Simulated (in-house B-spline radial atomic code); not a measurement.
# Bk⁵⁰⁺: excited configurations

How much energy does it take to promote electrons of Bk⁵⁰⁺ to other shells? Each configuration is solved by itself and compared with the reference.

The numbers are computed with in-house B-spline radial atomic code version 1 (Dirac-Hartree-Fock, average of configuration, Fermi nucleus, basis-set limit), except any that are marked as measured or tabulated.

### 1 Starting point

- element: berkelium (Z = 97)
- charge: +50
- electrons: 47
- configuration: [Kr] 4d10 4f1
- Hamiltonian: Dirac-Coulomb
- nucleus: Fermi, rms radius 5.815 fm

The outer shells:

[Kr] 4d10 4f1
```
[Kr] core
4d [↑↓][↑↓][↑↓][↑↓][↑↓]
4f [↑ ][  ][  ][  ][  ][  ][  ]
```

The boxes draw the filling by Hund's rule, which heavy ions in jj coupling don't follow; these runs average over all states of the configuration.

Input settings:

```ini
Z = 97
electrons = 47.0
configuration = [Kr] 4d10 4f1
hamiltonian = dirac
method = hf
spin_polarised = False
nucleus = fermi
rms_radius = 5.815319278795736
mass_number = 247
atomic_mass = 247.070305889
speed_of_light = 137.035999084
```

This reference run was done before. Its total energy is -30486.811782 hartree, and its levels are (the highest eight at most):

```csv
orbital,occupation,energy (eV),<r> (bohr)
3d5/2,6,-6551.37,0.1301
4s1/2,2,-3926.72,0.2783
4p1/2,2,-3742.08,0.2740
4p3/2,4,-3367.24,0.3030
4d3/2,4,-3078.83,0.2919
4d5/2,6,-3006.43,0.3000
4f5/2,0.428571,-2688.05,0.2717
4f7/2,0.571429,-2666.52,0.2752
```

### 2 Configuration [Kr] 4d9 4f1 5s1

Changes to the settings of step 1:

```diff
@@ -2,3 +2,3 @@
 electrons = 47.0
-configuration = [Kr] 4d10 4f1
+configuration = [Kr] 4d9 4f1 5s1
 hamiltonian = dirac
```

Main fields of the result record, rounded:

```text
{
  "status": "converged",
  "scf [iteration, energy, orbital gradient]": [
    [1, -30320.6078383, 11.7],
    [2, -30450.3166384, 1.54],
    [3, -30453.5576187, 0.631],
    [4, -30454.1142458, 0.259],
    [5, -30454.2258784, 0.0465],
    [6, -30454.2293329, 0.000459],
    [7, -30454.2293333, 1.26e-05],
    [8, -30454.2293333, 1.69e-07]
  ],
  "energy [hartree]": {"total": -30454.2293333, "kinetic": 38811.705646, "nuclear": -75424.8513191, "coulomb": 6568.28906588, "exact_exchange": -409.372726008},
  "breit [hartree]": {"gaunt": 50.03385, "retardation": -5.180611, "frequency_dependence": -1.302981},
  "qed [hartree]": {"self_energy": 42.86159, "uehling": -11.63234, "wichmann_kroll": 0.6557155},
  "recoil [hartree]": 0.03889282,
  "total_with_corrections [hartree]": -30378.7552183,
  "orbitals [hartree, bohr; first row names the columns]": [
    ["name", "occ", "eps", "<r>"],
    ["1s1/2", 2.0, -4961.3024, 0.012602],
    ["2s1/2", 2.0, -1025.9221, 0.052001],
    ["2p1/2", 2.0, -993.23096, 0.041828],
    ["2p3/2", 4.0, -809.44299, 0.052717],
    ["3s1/2", 2.0, -331.89874, 0.1347],
    ["3p1/2", 2.0, -317.16969, 0.12618],
    ["3p3/2", 4.0, -273.06843, 0.14488],
    ["3d3/2", 4.0, -250.5279, 0.1247],
    ["3d5/2", 6.0, -241.91226, 0.13013],
    ["4s1/2", 2.0, -145.07791, 0.27765],
    ["4p1/2", 2.0, -138.22093, 0.2734],
    ["4p3/2", 4.0, -124.37201, 0.30229],
    ["4d3/2", 3.6, -113.88943, 0.29082],
    ["4d5/2", 5.4, -111.21222, 0.29888],
    ["4f5/2", 0.42857, -99.547963, 0.27049],
    ["4f7/2", 0.57143, -98.750289, 0.27398],
    ["5s1/2", 1.0, -78.908537, 0.48995]
  ],
  "sum_r [bohr^k]": {"-1": 777.8009, "1": 8.539216, "2": 2.404519},
  "energy_minus_base [hartree]": 32.5824489,
  "energy_minus_base_with_corrections [hartree]": 32.625556
}
```

Run time: 0.49 s. Hardware: 1 thread, shared host.

energy_minus_base is the energy less that of the reference run.

### 3 Configuration [Kr] 4d10 7p1

Changes to the settings of step 2:

```diff
@@ -2,3 +2,3 @@
 electrons = 47.0
-configuration = [Kr] 4d9 4f1 5s1
+configuration = [Kr] 4d10 7p1
 hamiltonian = dirac
```

Results of the run:

```text
{
  "status": "converged",
  "scf [iteration, energy, orbital gradient]": [
    [1, -30291.9007635, 11.4],
    [2, -30418.3547208, 1.17],
    [3, -30421.0872437, 0.489],
    [4, -30421.5674031, 0.205],
    [5, -30421.6672909, 0.0329],
    [6, -30421.6699582, 0.000401],
    [7, -30421.6699585, 9.81e-06],
    [8, -30421.6699585, 6.4e-08]
  ],
  "energy [hartree]": {"total": -30421.6699585, "kinetic": 38764.8402694, "nuclear": -75288.8349015, "coulomb": 6514.35189888, "exact_exchange": -412.027225305},
  "breit [hartree]": {"gaunt": 50.06279, "retardation": -5.18471, "frequency_dependence": -1.306591},
  "qed [hartree]": {"self_energy": 42.78821, "uehling": -11.61001, "wichmann_kroll": 0.6545501},
  "recoil [hartree]": 0.03887057,
  "total_with_corrections [hartree]": -30346.2268476,
  "orbitals [hartree, bohr; first row names the columns]": [
    ["name", "occ", "eps", "<r>"],
    ["1s1/2", 2.0, -4962.435, 0.012602],
    ["2s1/2", 2.0, -1027.0662, 0.052009],
    ["2p1/2", 2.0, -994.3805, 0.041832],
    ["2p3/2", 4.0, -810.62288, 0.052725],
    ["3s1/2", 2.0, -333.24511, 0.13471],
    ["3p1/2", 2.0, -318.53288, 0.12618],
    ["3p3/2", 4.0, -274.43311, 0.14486],
    ["3d3/2", 4.0, -251.88407, 0.12454],
    ["3d5/2", 6.0, -243.27448, 0.12995],
    ["4s1/2", 2.0, -146.25429, 0.27736],
    ["4p1/2", 2.0, -139.47711, 0.273],
    ["4p3/2", 4.0, -125.56833, 0.30163],
    ["4d3/2", 4.0, -114.99336, 0.29035],
    ["4d5/2", 6.0, -112.30001, 0.29838],
    ["7p1/2", 0.33333, -34.223467, 1.1028],
    ["7p3/2", 0.66667, -32.552029, 1.1602]
  ],
  "sum_r [bohr^k]": {"-1": 776.3982, "1": 9.202871, "2": 3.599537},
  "energy_minus_base [hartree]": 65.1418237,
  "energy_minus_base_with_corrections [hartree]": 65.1539267
}
```

Run time: 0.37 s. Hardware: 1 thread, shared host.

### 4 Configuration [Kr] 4d10 7s1

Changes to the settings of step 3:

```diff
@@ -2,3 +2,3 @@
 electrons = 47.0
-configuration = [Kr] 4d10 7p1
+configuration = [Kr] 4d10 7s1
 hamiltonian = dirac
```

Results of the run:

```text
{
  "status": "converged",
  "scf [iteration, energy, orbital gradient]": [
    [1, -30293.9739157, 11.4],
    [2, -30420.5485189, 1.16],
    [3, -30423.1940388, 0.49],
    [4, -30423.6612883, 0.206],
    [5, -30423.7593165, 0.0325],
    [6, -30423.7618415, 0.00039],
    [7, -30423.7618417, 1.09e-05],
    [8, -30423.7618417, 1.1e-07]
  ],
  "energy [hartree]": {"total": -30423.7618417, "kinetic": 38770.3894129, "nuclear": -75298.1442415, "coulomb": 6516.04213417, "exact_exchange": -412.049147296},
  "breit [hartree]": {"gaunt": 50.05787, "retardation": -5.183261, "frequency_dependence": -1.304871},
  "qed [hartree]": {"self_energy": 42.80812, "uehling": -11.61623, "wichmann_kroll": 0.654868},
  "recoil [hartree]": 0.03889306,
  "total_with_corrections [hartree]": -30348.3064531,
  "orbitals [hartree, bohr; first row names the columns]": [
    ["name", "occ", "eps", "<r>"],
    ["1s1/2", 2.0, -4962.4056, 0.012602],
    ["2s1/2", 2.0, -1027.04, 0.052008],
    ["2p1/2", 2.0, -994.34629, 0.041832],
    ["2p3/2", 4.0, -810.58817, 0.052725],
    ["3s1/2", 2.0, -333.21473, 0.13471],
    ["3p1/2", 2.0, -318.49374, 0.12618],
    ["3p3/2", 4.0, -274.39396, 0.14487],
    ["3d3/2", 4.0, -251.84636, 0.12454],
    ["3d5/2", 6.0, -243.23664, 0.12995],
    ["4s1/2", 2.0, -146.22394, 0.27734],
    ["4p1/2", 2.0, -139.43749, 0.27301],
    ["4p3/2", 4.0, -125.52918, 0.30164],
    ["4d3/2", 4.0, -114.95533, 0.29036],
    ["4d5/2", 6.0, -112.26208, 0.29838],
    ["7s1/2", 1.0, -35.201098, 1.0902]
  ],
  "sum_r [bohr^k]": {"-1": 776.4943, "1": 9.152036, "2": 3.46912},
  "energy_minus_base [hartree]": 63.0499404,
  "energy_minus_base_with_corrections [hartree]": 63.0743212
}
```

Wall time 0.34 s (1 thread, shared host).

### 5 [Kr] 4d9 4f1 7p1

Changes to the settings of step 4:

```diff
@@ -2,3 +2,3 @@
 electrons = 47.0
-configuration = [Kr] 4d10 7s1
+configuration = [Kr] 4d9 4f1 7p1
 hamiltonian = dirac
```

Results of the run:

```text
{
  "status": "converged",
  "scf [iteration, energy, orbital gradient]": [
    [1, -30273.5422168, 11.7],
    [2, -30404.5811134, 1.54],
    [3, -30407.7662744, 0.634],
    [4, -30408.3163363, 0.26],
    [5, -30408.4274499, 0.0466],
    [6, -30408.430803, 0.000495],
    [7, -30408.4308034, 1.02e-05],
    [8, -30408.4308034, 7.22e-08]
  ],
  "energy [hartree]": {"total": -30408.4308035, "kinetic": 38748.3220905, "nuclear": -75262.3299297, "coulomb": 6514.11941752, "exact_exchange": -408.542381804},
  "breit [hartree]": {"gaunt": 49.9772, "retardation": -5.173887, "frequency_dependence": -1.305937},
  "qed [hartree]": {"self_energy": 42.78607, "uehling": -11.6105, "wichmann_kroll": 0.6545772},
  "recoil [hartree]": 0.03883349,
  "total_with_corrections [hartree]": -30333.0644432,
  "orbitals [hartree, bohr; first row names the columns]": [
    ["name", "occ", "eps", "<r>"],
    ["1s1/2", 2.0, -4962.7142, 0.012602],
    ["2s1/2", 2.0, -1027.2051, 0.052001],
    ["2p1/2", 2.0, -994.5612, 0.041826],
    ["2p3/2", 4.0, -810.75031, 0.052714],
    ["3s1/2", 2.0, -333.06888, 0.13469],
    ["3p1/2", 2.0, -318.3805, 0.12615],
    ["3p3/2", 4.0, -274.25822, 0.14484],
    ["3d3/2", 4.0, -251.74213, 0.12467],
    ["3d5/2", 6.0, -243.12047, 0.1301],
    ["4s1/2", 2.0, -146.07021, 0.27749],
    ["4p1/2", 2.0, -139.26689, 0.27314],
    ["4p3/2", 4.0, -125.38412, 0.30184],
    ["4d3/2", 3.6, -114.92371, 0.29037],
    ["4d5/2", 5.4, -112.23711, 0.29838],
    ["4f5/2", 0.42857, -100.60996, 0.26999],
    ["4f7/2", 0.57143, -99.80851, 0.27347],
    ["7p1/2", 0.33333, -34.214056, 1.103],
    ["7p3/2", 0.66667, -32.543223, 1.1605]
  ],
  "sum_r [bohr^k]": {"-1": 776.1249, "1": 9.182499, "2": 3.586035},
  "energy_minus_base [hartree]": 78.3809787,
  "energy_minus_base_with_corrections [hartree]": 78.316331
}
```

Wall time 0.55 s (1 thread, shared host).

### 6 Run with [Kr] 4d9 4f1 8d1

Changes to the settings of step 5:

```diff
@@ -2,3 +2,3 @@
 electrons = 47.0
-configuration = [Kr] 4d9 4f1 7p1
+configuration = [Kr] 4d9 4f1 8d1
 hamiltonian = dirac
```

Results of the run:

```text
{
  "status": "converged",
  "scf [iteration, energy, orbital gradient]": [
    [1, -30263.4034586, 11.7],
    [2, -30394.5970622, 1.56],
    [3, -30397.7816859, 0.64],
    [4, -30398.3321978, 0.263],
    [5, -30398.443436, 0.047],
    [6, -30398.4467962, 0.000482],
    [7, -30398.4467966, 1.23e-05],
    [8, -30398.4467966, 1.38e-07]
  ],
  "energy [hartree]": {"total": -30398.4467965, "kinetic": 38736.0208494, "nuclear": -75227.0600557, "coulomb": 6501.04178016, "exact_exchange": -408.449370414},
  "breit [hartree]": {"gaunt": 49.95741, "retardation": -5.170949, "frequency_dependence": -1.304674},
  "qed [hartree]": {"self_energy": 42.78252, "uehling": -11.61009, "wichmann_kroll": 0.6545465},
  "recoil [hartree]": 0.03882159,
  "total_with_corrections [hartree]": -30323.0992142,
  "orbitals [hartree, bohr; first row names the columns]": [
    ["name", "occ", "eps", "<r>"],
    ["1s1/2", 2.0, -4963.0601, 0.012602],
    ["2s1/2", 2.0, -1027.5093, 0.052001],
    ["2p1/2", 2.0, -994.87083, 0.041825],
    ["2p3/2", 4.0, -811.0528, 0.052714],
    ["3s1/2", 2.0, -333.35257, 0.13469],
    ["3p1/2", 2.0, -318.664, 0.12615],
    ["3p3/2", 4.0, -274.53944, 0.14484],
    ["3d3/2", 4.0, -252.0283, 0.12466],
    ["3d5/2", 6.0, -243.40584, 0.13009],
    ["4s1/2", 2.0, -146.33372, 0.27747],
    ["4p1/2", 2.0, -139.53005, 0.27312],
    ["4p3/2", 4.0, -125.6437, 0.30181],
    ["4d3/2", 3.6, -115.18883, 0.29032],
    ["4d5/2", 5.4, -112.50117, 0.29832],
    ["4f5/2", 0.42857, -100.87744, 0.26994],
    ["4f7/2", 0.57143, -100.0756, 0.27341],
    ["8d3/2", 0.4, -23.251302, 1.5903],
    ["8d5/2", 0.6, -23.025594, 1.6064]
  ],
  "sum_r [bohr^k]": {"-1": 775.7613, "1": 9.640328, "2": 4.996956},
  "energy_minus_base [hartree]": 88.3649856,
  "energy_minus_base_with_corrections [hartree]": 88.28156
}
```

Run time: 0.58 s. Hardware: 1 thread, shared host.

### 7 Energies above the reference

| net move | configuration | energy above the reference (eV) | with Breit, QED, recoil (eV) | largest <r> (bohr) |
| --- | --- | --- | --- | --- |
| 4d → 5s | [Kr] 4d9 4f1 5s1 | 886.61 | 887.79 | 0.490 |
| 4f → 7s | [Kr] 4d10 7s1 | 1715.68 | 1716.34 | 1.09 |
| 4f → 7p | [Kr] 4d10 7p1 | 1772.60 | 1772.93 | 1.16 |
| 4d → 7p | [Kr] 4d9 4f1 7p1 | 2132.86 | 2131.10 | 1.16 |
| 4d → 8d | [Kr] 4d9 4f1 8d1 | 2404.53 | 2402.26 | 1.61 |

Quantum defects of the promoted electron, δ = n − ζ/√(−2ε) with ζ = 51 and ε its orbital energy in hartree:

| promotion | δ |
| --- | --- |
| 4d → 5s | 0.940 |
| 4f → 7s | 0.922 |
| 4f → 7p | 0.733 |
| 4d → 7p | 0.732 |
| 4d → 8d | 0.499 |

**Reading.** At the bottom stands 4d → 5s (886.61 eV), at the top 4d → 8d (2404.53 eV). Two partly filled shells share a symmetry and can mix in the average, which may lower the energy, for: 4d → 8d. These are averages over configurations, without correlation, not spectroscopic levels.
